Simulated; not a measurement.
# NbC: stress in a strained cell

NbC is deformed so: equal xy, yz and zx engineering shear strains of -3 %. What stress and forces result, by LAPW, PAW and all-electron datasets made for the crystal?

Computed with an electronic-structure code (DFT PBE, scalar-relativistic, unless a step's input says otherwise).

### Step 1. The structure to begin with

It takes space group Fm-3m (No. 225, cubic). Conventional cell: a = 4.400 Å, b = 4.400 Å, c = 4.400 Å, α = 90.00°, β = 90.00°, γ = 90.00°. Around Nb (site symmetry m-3m) lie 6 C at 2.20 Å. Around C (site symmetry m-3m) lie 6 Nb at 2.20 Å.

As a file:

```xyz
2
Lattice="0.0000 2.2000 2.2000 2.2000 0.0000 2.2000 2.2000 2.2000 0.0000" Properties=species:S:1:pos:R:3 pbc="T T T"
Nb    0.0000    0.0000    0.0000
C     2.2000    2.2000    2.2000
```

Atoms are numbered in the order of the input: Nb1, C2.

### Step 2. After the deformation

Space group Fm-3m before, R-3m after.

### Step 3. Full-potential LAPW

input.yaml

```yaml
crystal:
  lattice:
    - [-0.066, 2.167, 2.167]
    - [2.167, -0.066, 2.167]
    - [2.167, 2.167, -0.066]
  atoms:
    - { symbol: Nb, position: [0.0, 0.0, 0.0] }
    - { symbol: C, position: [0.5, 0.5, 0.5] }
kpoints:
  mp_grid: { grid: [14, 14, 14] }
  band_path:
    path:
      - [0.0, 0.0, 0.0]
      - [0.5, 0.5, 0.5]
      - [0.2579113083, 0.5, 0.7420886917]
      - [-0.2579113083, 0.2579113083, 0.5]
      - [0.0, 0.0, 0.5]
      - [0.0, 0.0, 0.0]
      - [-0.3789556542, 0.0, 0.3789556542]
      - [0.0, 0.3789556542, 0.6210443458]
      - [0.0, 0.5, 0.5]
    npoints: 5
scf:
  occupations: { method: fermi_dirac, width: 0.08 }
hamiltonian:
  xc: pbe
  pseudopotentials: { kind: all_electron, lapw: { basis_error: 0.00025 } }
output:
  forces: true
  stress: true
  eigenvalues: true
```

Command:

```bash
$ dft run input.yaml --threads 1 --pin off --max-ram 3072MiB --backend cpu --events-out ev --progress --plain --runs-dir out
```

Standard output (excerpt; [...] marks lines left out):

```text
LAPW: plane waves up to 9.517 Å⁻¹, error target 2.5e-4 eV per atom; small_component_spin mean_spin; C in spheres of 0.974 Å, 6 of its electrons in bands, Dirac shells []; Nb in spheres of 1.226 Å, 31 of its electrons in bands, Dirac shells []
[...]
Pseudopotentials: kind: all_electron
Pseudopotential: Nb, LAPW, valence charge 31, Koelling and Harmon's equation, gaussian nucleus
Pseudopotential: C, LAPW, valence charge 6, Koelling and Harmon's equation, gaussian nucleus
Functional definition: PBE
[...]
Crystal: 2 atoms, lattice volume = 21.281 Å³
Basis set: ecut = 345.11199141724364 eV, 319 PW (Γ), exchange–correlation at level 2
Bands: 23, of which v1, the nominal top of the filled ones, is band 19 counted from 1 (18 counted from 0)
Symmetry: 12 space group operations
Space group: R-3m (ITA 166), of the structure as read, at distance tolerance 2.8e-5 Å
k-points: 288 of 2744
[...]
SCF iter   1: F=—  HF=-104987.255892 eV  |F-HF|=—  |Δ(HF+E_count)|=         —  Δρ=1.85e-1  dr2=9.23e0  ethr=2.50e-2  ⟨swp⟩=2.0  Hψ=42209  notcnv=0
[...]
the basis was enlarged: its passes take 245.8 KiB over the memory plan, 1 of 1 planned eigensolver slots
[...]
SCF iter  10: F=-104983.575473 eV  HF=-104983.575473 eV  |F-HF|=1.31e-10  |Δ(HF+E_count)|=   5.64e-8  Δρ=3.89e-6  dr2=2.71e-9  ethr=6.99e-10  ⟨swp⟩=2.0  Hψ=21562  notcnv=0
[...]
NSCF: frozen V_eff on 41 k-points
SCF converged after 10 iterations
Free energy (F): -104983.575473 eV
[...]
E sigma→0 (E₀):  -104983.568359 eV
Entropy (-TS):   -0.014228 eV (-7.114 meV/atom)
Fermi energy:    21.749699 eV
[...]
--- Forces (eV/Å), atoms counted from 1 ---
  atom   1  Nb     0.00000000    -0.00000000     0.00000000
  atom   2  C     -0.00000000    -0.00000000     0.00000000
[...]
--- Stress (GPa, compression-positive) ---
       19.784163       5.410900       5.410900
        5.410900      19.784163       5.410900
        5.410900       5.410900      19.784163
  P = ⅓ Tr σ = 19.7842 GPa (197.842 kbar)
--- Band table (eV; the first three rows and the last of 288) ---
[...]
```

Run time: 72 s. Hardware: 1 thread of Intel Xeon Platinum 8375C at 2.90GHz (Ice Lake), shared host; peak memory 1 GiB.

Read from it: pressure 19.78 GPa; no gap.

### Step 4. PAW with frozen cores

input.yaml

```yaml
crystal:
  lattice:
    - [-0.066, 2.167, 2.167]
    - [2.167, -0.066, 2.167]
    - [2.167, 2.167, -0.066]
  atoms:
    - { symbol: Nb, position: [0.0, 0.0, 0.0] }
    - { symbol: C, position: [0.5, 0.5, 0.5] }
kpoints:
  mp_grid: { grid: [14, 14, 14] }
scf:
  occupations: { method: fermi_dirac, width: 0.08 }
hamiltonian:
  xc: pbe
  pseudopotentials: { kind: paw }
output:
  forces: true
  stress: true
  eigenvalues: true
  efg: { contact_densities: true }
```

Command:

```bash
$ dft run input.yaml --threads 1 --pin off --max-ram 3072MiB --backend cpu --events-out ev --progress --plain --runs-dir out
```

Standard output (excerpt; [...] marks lines left out):

```text
Nb: output.efg is read without spin–orbit coupling, which moves field gradients at and beside such atoms by some per cent and up to a factor of two; PAW files take it under magnetization.noncollinear and magnetization.spin_orbit
[...]
Pseudopotentials: kind: paw
Pseudopotential: Nb, paw, valence charge 13, recommended cutoff 420 eV (normal)
Pseudopotential: C, paw, valence charge 4, recommended cutoff 420 eV (normal)
[... 1 set-up line as earlier in the session ...]
[...]
Crystal: 2 atoms, lattice volume = 21.281 Å³
Basis set: ecut = 420 eV, 411 PW (Γ), exchange–correlation on 48×48×48 points (8 copies of the dense FFT grid, shifted against one another)
Bands: 13, of which v1, the nominal top of the filled ones, is band 9 counted from 1 (8 counted from 0)
[... 2 set-up lines as earlier in the session ...]
k-points: 288 of 2744
[...]
  atom   1  Nb     0.00000000    -0.00000000     0.00000000
  atom   2  C      0.00000000     0.00000000    -0.00000000
[...]
--- Stress (GPa, compression-positive) ---
       19.819766       5.407955       5.407955
        5.407955      19.819766       5.407955
        5.407955       5.407955      19.819766
  P = ⅓ Tr σ = 19.8198 GPa (198.198 kbar)
--- PAW observables at the nuclei: V_zz in 10²¹ V/m², potentials from the cell's mean, atoms counted from 1 ---
  atom   1  Nb V_zz =    -0.407323   η = 0.0000   by run symmetry: allowed
            electrostatic potential = -6145.675599 V   contact ρ = 540910.771687 e/Å³
  atom   2  C  V_zz =    -0.043343   η = 0.0000   by run symmetry: allowed
            electrostatic potential = -427.786435 V   contact ρ = 869.324466 e/Å³
--- Band table (eV; the first three rows and the last of 288) ---
  k-point 0: bands = ["-35.8326", "-11.5365", "-11.5365", "-11.4641", "6.1305", "18.1917", "18.1917", "18.8463", "19.4525", "19.4525", "19.7658", "20.2460", "20.2460", "28.0417", "29.7957", "42.6288", "42.6288"]
[...]
```

It took 6.5 s on 1 thread of Intel Xeon Platinum 8375C at 2.90GHz (Ice Lake), shared host; peak memory 0.45 GiB.

Result: pressure 19.82 GPa; no gap; Vzz Nb1 -0.41 (η = 0.00), C2 -0.04 (η = 0.00) (10²¹ V/m²).

### Step 5. Datasets made for this crystal

Changes to input.yaml since step 4:

```diff
@@ -14,3 +14,3 @@
   xc: pbe
-  pseudopotentials: { kind: paw }
+  pseudopotentials: { kind: all_electron, datasets: crystal }
 output:
```

Command:

```bash
$ dft run input.yaml --threads 1 --pin off --max-ram 3072MiB --backend cpu --events-out ev --progress --plain --runs-dir out
```

Standard output (excerpt; [...] marks lines left out):

```text
[...]
band count auto-derived: 15 (N_el = 17.0; filled up to band 9; 13 by the electrons, moments and atoms)
Nb: output.efg is read without spin–orbit coupling, which moves field gradients at and beside such atoms by some per cent and up to a factor of two; PAW files take it under magnetization.noncollinear and magnetization.spin_orbit
[...]
[... 1 set-up line as earlier in the session ...]
Pseudopotential: Nb, paw, valence charge 13, recommended cutoff 340 eV (normal), Koelling and Harmon's equation, gaussian nucleus
Pseudopotential: C, paw, valence charge 4, recommended cutoff 340 eV (normal), Koelling and Harmon's equation, gaussian nucleus
[... 1 set-up line as earlier in the session ...]
[...]
Crystal: 2 atoms, lattice volume = 21.281 Å³
Basis set: ecut = 340 eV, 307 PW (Γ), exchange–correlation on 40×40×40 points (8 copies of the dense FFT grid, shifted against one another)
[...]
--- Forces (eV/Å), atoms counted from 1 ---
  atom   1  Nb     0.00000000    -0.00000000    -0.00000000
  atom   2  C     -0.00000000    -0.00000000    -0.00000000
[...]
--- Stress (GPa, compression-positive) ---
       19.785460       5.411011       5.411011
        5.411011      19.785460       5.411011
        5.411011       5.411011      19.785460
  P = ⅓ Tr σ = 19.7855 GPa (197.855 kbar)
--- PAW observables at the nuclei: V_zz in 10²¹ V/m², potentials from the cell's mean, atoms counted from 1 ---
  atom   1  Nb V_zz =    -0.400661   η = 0.0000   by run symmetry: allowed
            electrostatic potential = -6145.719173 V   contact ρ = 540970.530783 e/Å³
  atom   2  C  V_zz =    -0.035895   η = 0.0000   by run symmetry: allowed
            electrostatic potential = -427.787554 V   contact ρ = 869.473993 e/Å³
--- Band table (eV; the first three rows and the last of 288) ---
  k-point 0: bands = ["-33.9292", "-9.6305", "-9.6305", "-9.5580", "8.0369", "20.0964", "20.0964", "20.7514", "21.3565", "21.3565", "21.6707", "22.1491", "22.1491", "29.9634"]
[...]
```

It took 25 s on 1 thread of Intel Xeon Platinum 8375C at 2.90GHz (Ice Lake), shared host; peak memory 0.69 GiB.

Read from it: pressure 19.79 GPa; no gap; Vzz Nb1 -0.40 (η = 0.00), C2 -0.04 (η = 0.00) (10²¹ V/m²).

### Step 6. Side by side

Stress (GPa, compression positive):

```csv
method,xx,yy,zz,yz,xz,xy
LAPW,19.78,19.78,19.78,5.41,5.41,5.41
PAW,19.82,19.82,19.82,5.41,5.41,5.41
crystal datasets,19.79,19.79,19.79,5.41,5.41,5.41
```

```
          method  pressure (GPa)  Vzz Nb1 (10²¹ V/m²)  Vzz C2 (10²¹ V/m²)  SCF cycles, all passes
            LAPW           19.78                    –                   –                      10
             PAW           19.82                -0.41               -0.04                       6
crystal datasets           19.79                -0.40               -0.04                       9
```

### Step 7. Outcome

```
                                 quantity                                              value
                                 pressure  LAPW 19.78, PAW 19.82, crystal datasets 19.79 GPa
largest shear or deviatoric stress (LAPW)                                           5.41 GPa
```

What this shows: The largest part of the stress beyond the pressure is 5.41 GPa in size; the atoms are carried along and not relaxed. No run of the undeformed cell stands beside it, so the pressure holds what the given cell had before the change. PAW: stress within 0.04 GPa of LAPW. Crystal datasets: stress within 0.01 GPa of LAPW.
